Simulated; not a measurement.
# Ga2O3: energy landscapes

The task, for Ga2O3: break the symmetry and see whether a relaxation comes back.

Computed with an electronic-structure code (DFT LDA, scalar-relativistic, plane waves, PAW, unless a step's input says otherwise).

## (1) The system as given

The structure is orthorhombic, space group Cmcm (No. 63). The conventional cell has a = 2.763 Å, b = 9.183 Å, c = 7.052 Å, α = 90.00°, β = 90.00°, γ = 90.00°. Around Ga (site symmetry m2m) lie 6 O at 1.93 to 2.11 Å. Ga (site symmetry 2/m) is surrounded by 6 O at 1.95 to 2.01 Å. O (site symmetry m) has 4 Ga at 1.95 to 2.11 Å in its first shell of neighbours. Around O (site symmetry m2m) lie 4 Ga at 1.93 to 2.01 Å.

Coordinates:

```
CELL_PARAMETERS angstrom
1.38140 -4.59127 0.00000
1.38140 4.59127 0.00000
0.00000 0.00000 7.05188
ATOMIC_POSITIONS crystal
Ga 0.24865 0.75135 0.75000
Ga 0.75135 0.24865 0.25000
Ga 0.00000 0.00000 0.00000
Ga 0.00000 0.00000 0.50000
O 0.36138 0.63862 0.42595
O 0.63862 0.36138 0.57405
O 0.63862 0.36138 0.92595
O 0.36138 0.63862 0.07405
O 0.10452 0.89548 0.25000
O 0.89548 0.10452 0.75000
```

It goes back to an entry of the Materials Project, which need not be the stable form.

This cell was relaxed beforehand with the same method: volume 8.95 Å³/atom, gap on the mesh 1.79 eV.

## (2) The reference: the undisturbed cell on the scan's mesh

input.yaml reads:

```yaml
crystal:
  lattice:
    - [1.3813981015, -4.5912702281, 0.0]
    - [1.3813981015, 4.5912702281, 0.0]
    - [0.0, 0.0, 7.0518798366]
  atoms:
    - { symbol: Ga, position: [0.2486493975, 0.7513506025, 0.75] }
    - { symbol: Ga, position: [0.7513506025, 0.2486493975, 0.25] }
    - { symbol: Ga, position: [0.0, 0.0, 0.0] }
    - { symbol: Ga, position: [0.0, 0.0, 0.5] }
    - { symbol: O, position: [0.3613811279, 0.6386188721, 0.425954425] }
    - { symbol: O, position: [0.6386188721, 0.3613811279, 0.574045575] }
    - { symbol: O, position: [0.6386188721, 0.3613811279, 0.925954425] }
    - { symbol: O, position: [0.3613811279, 0.6386188721, 0.074045575] }
    - { symbol: O, position: [0.1045231181, 0.8954768819, 0.25] }
    - { symbol: O, position: [0.8954768819, 0.1045231181, 0.75] }
basis:
  ecutwfc: 420
kpoints:
  mp_grid: { grid: [8, 8, 4] }
hamiltonian:
  xc: lda
scf:
  occupations: { method: gaussian, width: 0.05 }
output:
  forces: true
  stress: true
  eigenvalues: true
```

Command:

```console
$ dft run input.yaml --threads 2 --pin off --max-ram 5120MiB --backend cpu --events-out ev --progress --plain --runs-dir out
```

The program printed, shortened:

```text
Warning: RAYON_NUM_THREADS=2 ignored (pool sized by the plan → 2); use --threads N
[...]
Pseudopotentials: kind: paw
Pseudopotential: Ga, paw, valence charge 13, recommended cutoff 420 eV (normal), Ga.paw
Pseudopotential: O, paw, valence charge 6, recommended cutoff 420 eV (normal), O.paw
Functional definition: SPW92
[...]
Crystal: 10 atoms, lattice volume = 89.451 Å³
Basis set: ecut = 420 eV, 1737 PW (Γ)
Bands: 54, of which v1, the nominal top of the filled ones, is band 44 counted from 1 (43 counted from 0)
Symmetry: 8 space group operations
Space group: Cmcm (ITA 63), of the structure as read, at distance tolerance 4.5e-5 Å
k-points: 63 of 256
[...]
E sigma→0 (E₀):  -18161.396067 eV
Fermi energy:    11.729047 eV
[...]
--- Forces (eV/Å), atoms counted from 1 ---
  atom   1  Ga     0.00000000     0.00158142    -0.00000000
  atom   2  Ga    -0.00000000    -0.00158142     0.00000000
  atom   3  Ga     0.00000000     0.00000000     0.00000000
  atom   4  Ga     0.00000000    -0.00000000     0.00000000
  atom   5  O     -0.00000000    -0.00044309    -0.00030054
  atom   6  O      0.00000000     0.00044309     0.00030054
  atom   7  O      0.00000000     0.00044309    -0.00030054
  atom   8  O     -0.00000000    -0.00044309     0.00030054
[...]
--- Stress (GPa, compression-positive) ---
       -0.018982      -0.000000      -0.000000
       -0.000000      -0.028192      -0.000000
       -0.000000      -0.000000      -0.013181
  P = ⅓ Tr σ = -0.0201 GPa (-0.201 kbar)
--- Band table (eV; the first three rows and the last of 63) ---
[...]
```

It took 11 s on 2 threads of Intel Xeon at 2.70GHz, shared host; peak memory 0.54 GiB.

The reference gives a free energy of -18161.3961 eV, pressure -0.02 GPa, largest force 0.002 eV/Å and gap on the mesh 1.79 eV.

## (3) Breaking the symmetry

All atoms moved at random, sigma 0.05 Å a component. Displacements in the unstrained cell, with the mean shift removed:

```tsv
atom	ux (Å)	uy (Å)	uz (Å)
Ga1	-0.009	0.030	-0.098
Ga2	-0.036	0.081	0.003
Ga3	0.066	0.037	-0.050
Ga4	0.028	-0.033	0.073
O5	0.016	-0.045	0.015
O6	-0.048	-0.027	-0.001
O7	-0.009	-0.013	0.040
O8	0.063	0.023	0.027
O9	-0.014	-0.028	0.018
O10	-0.057	-0.026	-0.026
```

## (4) The disturbed cell, one point

input.yaml reads:

```yaml
crystal:
  lattice:
    - [1.3813981015, -4.5912702281, 0.0]
    - [1.3813981015, 4.5912702281, 0.0]
    - [0.0, 0.0, 7.0518798366]
  atoms:
    - { symbol: Ga, position: [0.2420073934, 0.7513490447, 0.7360795559] }
    - { symbol: Ga, position: [0.7293977672, 0.2444414628, 0.2504094026] }
    - { symbol: Ga, position: [0.0196883065, 0.0278497537, -0.0071400757] }
    - { symbol: Ga, position: [0.013831117, 0.0065869095, 0.510336312] }
    - { symbol: O, position: [0.3721038144, 0.6394317657, 0.4280478352] }
    - { symbol: O, position: [0.62417755, 0.3410076494, 0.5739473602] }
    - { symbol: O, position: [0.6368935779, 0.3568243375, 0.9315932386] }
    - { symbol: O, position: [0.3815794509, 0.6638363531, 0.0779150095] }
    - { symbol: O, position: [0.1025360715, 0.8874900428, 0.2524884424] }
    - { symbol: O, position: [0.8777849511, 0.0811826807, 0.7463229194] }
basis:
  ecutwfc: 420
kpoints:
  mp_grid: { grid: [8, 8, 4] }
hamiltonian:
  xc: lda
scf:
  occupations: { method: gaussian, width: 0.05 }
output:
  forces: true
  stress: true
  eigenvalues: true
```

Command:

```console
$ dft run input.yaml --threads 2 --pin off --max-ram 5120MiB --backend cpu --events-out ev --progress --plain --runs-dir out
```

The program printed, shortened:

```text
Warning: RAYON_NUM_THREADS=2 ignored (pool sized by the plan → 2); use --threads N
[...]
[... 4 set-up lines as earlier in the session ...]
[...]
Crystal: 10 atoms, lattice volume = 89.451 Å³
Basis set: ecut = 420 eV, 1737 PW (Γ)
[...]
  atom   5  O     -0.09872820     0.13083309     0.45849038
  atom   6  O      0.50980926    -0.34478158     0.31015315
  atom   7  O      0.35620748     0.18569060    -0.69465903
  atom   8  O     -0.05465162    -0.61253980    -0.42782747
[...]
--- Stress (GPa, compression-positive) ---
        3.098882      -2.314608      -0.053863
       -2.314608       2.276683      -2.806077
       -0.053863      -2.806076       0.754530
  P = ⅓ Tr σ = 2.0434 GPa (20.434 kbar)
--- Band table (eV; the first three rows and the last of 132) ---
[...]
```

It took 32 s on 2 threads of Intel Xeon at 2.70GHz, shared host; peak memory 0.7 GiB.

(Part 1 of 4 ends here.)
